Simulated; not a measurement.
# Ga2H6OSi: reading failed and doubtful runs

3 inputs were typed for Ga2H6OSi. Each is run as it stands; the log then has to tell whether the result can be used.

Method: the settings change from run to run; program: unnamed code, Gaussian basis.

### Step 1. The geometry

The geometry comes from an earlier relaxation with PBE0-D4 in a triple-zeta def2 set; it is a stationary point, not always the lowest conformer.

SMILES `[OH][Ga]([SiH3])[GaH2]`, 10 atoms, charge 0, spin multiplicity 1.

Atoms are counted from 1 here; the program's logs count them from 0.

Bond lengths: O1–Ga2 1.803 Å, O1–H5 0.960 Å, Ga2–Si3 2.431 Å, Ga2–Ga4 2.471 Å, Si3–H6 1.491 Å, Si3–H7 1.491 Å, Si3–H8 1.491 Å, Ga4–H9 1.576 Å, Ga4–H10 1.576 Å. Angles: Ga2–O1–H5 114.2°, O1–Ga2–Si3 115.6°, O1–Ga2–Ga4 111.3°, Si3–Ga2–Ga4 133.1°, Ga2–Si3–H6 110.5°, Ga2–Si3–H7 110.6°, Ga2–Si3–H8 112.5°, H6–Si3–H7 107.3°, H6–Si3–H8 107.9°, H7–Si3–H8 107.9°, Ga2–Ga4–H9 121.5°, Ga2–Ga4–H10 121.6°, H9–Ga4–H10 116.9°.

### Step 2. Attempt 1

Contents of in.yaml:

```yaml
crystal:
  periodic: [false, false, false]
  atoms:
    - {symbol: O, position_ang: [-1.526127, 1.644266, 0.075618]}
    - {symbol: Ga, position_ang: [-0.462460, 0.188462, 0.048341]}
    - {symbol: Si, position_ang: [1.901335, 0.623274, -0.317472]}
    - {symbol: Ga, position_ang: [-1.764183, -1.881366, 0.402696]}
    - {symbol: H, position_ang: [-1.060718, 2.473102, -0.056283]}
    - {symbol: H, position_ang: [2.709804, 0.116357, 0.827959]}
    - {symbol: H, position_ang: [2.379360, -0.079604, -1.542335]}
    - {symbol: H, position_ang: [2.195714, 2.076027, -0.478667]}
    - {symbol: H, position_ang: [-1.991110, -2.475823, 1.844312]}
    - {symbol: H, position_ang: [-2.381614, -2.684695, -0.804170]}
basis:
  gaussian: {orbitals: aug-cc-pVDZ}
magnetization: {spin_polarized: true, initial_magnetization: 6}
hamiltonian: {xc: {name: rPW86-PBE}}
output: {forces: true}
```

On the command line:

```bash
$ dft run in.yaml --threads 4 --pin off --events-out ev --progress --plain --max-ram 10444MiB
```

Log (excerpt; [...] marks lines left out):

```text
Functional definition: rPW86-PBE
  name "rPW86-PBE"
  cite "Murray, Lee & Langreth, J. Chem. Theory Comput. 5, 2754 (2009) doi:10.1021/ct900365q"
  cite "Perdew, Burke & Ernzerhof, Phys. Rev. Lett. 77, 3865 (1996) doi:10.1103/PhysRevLett.77.3865"
  parent pbe
[...]
1766 factors; their error is unknown
[...]
mean field -114820.65466365 eV, -4219.5812306541 hartree, gradient 6.5e-6 eV, S^2 12.009086; 8 other end points of the search recorded, 0 dependent functions left out
[...]
reference -114820.65488359 eV, -4219.5812387366 hartree; 48, 42 occupied and 128, 134 virtual orbitals, 1766 factors
Total energy: -114820.65488359 eV, -4219.5812387366 hartree
Atom 0 at    -1.526127     1.644266     0.075618 Å, force    -1.935039     1.539236     0.142252 eV/Å
Atom 1 at    -0.462460     0.188462     0.048341 Å, force     0.602675    -1.353821     0.025898 eV/Å
Atom 2 at     1.901335     0.623274    -0.317472 Å, force     2.056954     0.604690    -0.340709 eV/Å
Atom 3 at    -1.764183    -1.881366     0.402696 Å, force     0.681025     1.172516    -0.191946 eV/Å
Atom 4 at    -1.060718     2.473102    -0.056283 Å, force     0.437919     1.145944    -0.153590 eV/Å
Atom 5 at     2.709804     0.116357     0.827959 Å, force     0.078613    -0.196032     0.468545 eV/Å
Atom 6 at     2.379360    -0.079604    -1.542335 Å, force    -0.047644    -0.270561    -0.432659 eV/Å
Atom 7 at     2.195714     2.076027    -0.478667 Å, force    -0.067926     0.411660    -0.023896 eV/Å
Atom 8 at    -1.991110    -2.475823     1.844312 Å, force    -0.621820    -1.373476     2.174916 eV/Å
Atom 9 at    -2.381614    -2.684695    -0.804170 Å, force    -1.184757    -1.680155    -1.668813 eV/Å
Dipole moment:     0.062820     0.037911    -0.010948 e Å
```

It took 12 s on 4 threads of AMD EPYC 9R45, shared host; peak memory 0.65 GiB.

**Diagnosis.** It ended without an error, which proves nothing about the input. The spin is set far too high for this molecule. It asks for 6 unpaired electrons; the ground state has 0. Its energy belongs to an excited spin state, not the ground state. Fix: set initial_magnetization back to that of the ground state.

### Step 3. Attempt 2

Contents of in.yaml:

```yaml
crystal:
  periodic: [false, false, false]
  atoms:
    - {symbol: O, position_ang: [-1.526127, 1.644266, 0.075618]}
    - {symbol: Ga, position_ang: [-0.462460, 0.188462, 0.048341]}
    - {symbol: Si, position_ang: [1.901335, 0.623274, -0.317472]}
    - {symbol: Ga, position_ang: [-1.764183, -1.881366, 0.402696]}
    - {symbol: H, position_ang: [-1.060718, 2.473102, -0.056283]}
    - {symbol: H, position_ang: [2.709804, 0.116357, 0.827959]}
    - {symbol: H, position_ang: [2.379360, -0.079604, -1.542335]}
    - {symbol: H, position_ang: [2.195714, 2.076027, -0.478667]}
    - {symbol: H, position_ang: [-1.991110, -2.475823, 1.844312]}
    - {symbol: H, position_ang: [-2.381614, -2.684695, -0.804170]}
basis:
  gaussian: {orbitals: pcseg-2}
hamiltonian: {xc: {name: HF}}
correlation: {method: mp2, frozen_orbitals: {O: 0}}
output: {forces: true}
```

Launched as before.

Log:

```text
Functional definition: HF
  name "HF"
  cite "Fock, Z. Phys. 61, 126 (1930) doi:10.1007/BF01340294"
  parent pbe
  exchange = exact_x
  correlation = 0
Error: "frozen_orbitals" has no count for Ga
```

Wall time 0.05 s (4 threads of AMD EPYC 9R45, shared host).

Diagnosis: The program refused the input. Frozen orbitals are typed for one element alone, and the program wants a count for each. Fix: leave frozen_orbitals out, or give every element a count that its core really has.

### Step 4. Attempt 3

Contents of in.yaml:

```yaml
crystal:
  periodic: [false, false, false]
  atoms:
    - {symbol: O, position_ang: [-1.534593, 1.603492, 0.075277]}
    - {symbol: Ga, position_ang: [-0.444794, 0.212510, 0.048345]}
    - {symbol: Si, position_ang: [1.892500, 0.631071, -0.272827]}
    - {symbol: Ga, position_ang: [-1.853273, -1.928916, 0.425809]}
    - {symbol: H, position_ang: [-1.041219, 2.455972, -0.008533]}
    - {symbol: H, position_ang: [2.689021, 0.126150, 0.799738]}
    - {symbol: H, position_ang: [2.353239, -0.031165, -1.535171]}
    - {symbol: H, position_ang: [2.212650, 2.063003, -0.456173]}
    - {symbol: H, position_ang: [-2.027755, -2.503410, 1.804998]}
    - {symbol: H, position_ang: [-2.386365, -2.647610, -0.803273]}
basis:
  gaussian: {orbitals: def2-SVPD}
total_charge: -2
hamiltonian: {xc: {name: PBE-QIDH}}
scf: {lower_state_search: off}
```

Launched as before.

Log (excerpt; [...] marks lines left out):

```text
Functional definition: PBE-QIDH
  name "PBE-QIDH"
  cite "Brémond, Sancho-García, Pérez-Jiménez & Adamo, J. Chem. Phys. 141, 031101 (2014) doi:10.1063/1.4890314"
  cite "Perdew, Burke & Ernzerhof, Phys. Rev. Lett. 77, 3865 (1996) doi:10.1103/PhysRevLett.77.3865"
[...]
1651 factors; integrals over basis functions are off by at most 1.2e-3 eV
[...]
a density is far from that of the atoms, so the factors are made again for it
1692 factors; integrals over basis functions are off by at most 1.1e-3 eV
[...]
mean field -114708.25255883 eV, -4215.4505294910 hartree, gradient 2.1e-6 eV, S^2 0.000000; 1 other end points of the search recorded, 0 dependent functions left out
24 core orbitals not correlated: weight in the atoms' cores, before any rotation towards them, 1.000 or more for the frozen orbitals, at most 0.000 for the correlated occupied ones
reference -114708.25257734 eV, -4215.4505301710 hartree; 22, 22 occupied and 125, 125 virtual orbitals, 1692 factors
second order -25.21191015 eV of doubles, -0.00000000 eV of singles
Total energy: -114716.65654739 eV, -4215.7593703740 hartree
Checks for a lower state left out: stability, starts, cluster_reference, orbital_swaps, neighbouring_geometries, increment
```

It took 4.3 s on 4 threads of AMD EPYC 9R45, shared host; peak memory 0.52 GiB.

**Diagnosis.** The run converged, but a converged run isn't a right one. The charge is far from anything that the molecule holds. Its coordinates are also moved off the relaxed structure (shortest distance 0.99 Å, against 0.96 Å), and have to be restored too. It asks for charge -2; the species has 0. Its energy belongs to another ion. Fix: type the charge that the molecule really has.

### Step 5. How the tries ended

| attempt | level | ended | cause | time |
| --- | --- | --- | --- | --- |
| 1 | rPW86-PBE/aug-cc-pVDZ | converged | the spin is set far too high for this molecule | 12 s |
| 2 | MP2/pcseg-2 | refused | frozen orbitals are typed for one element alone, and the program wants a count for each | 0.05 s |
| 3 | PBE-QIDH/def2-SVPD | converged | the charge is far from anything that the molecule holds | 4.3 s |

2 converged, 1 refused. A refusal costs next to no computing time. The dangerous case is the input that converges on a wrong geometry, charge, spin, basis or grid: often only a look at the input shows it.

A small anion of this charge may not be bound in the gas phase; the finite basis can hold electrons that would leave.
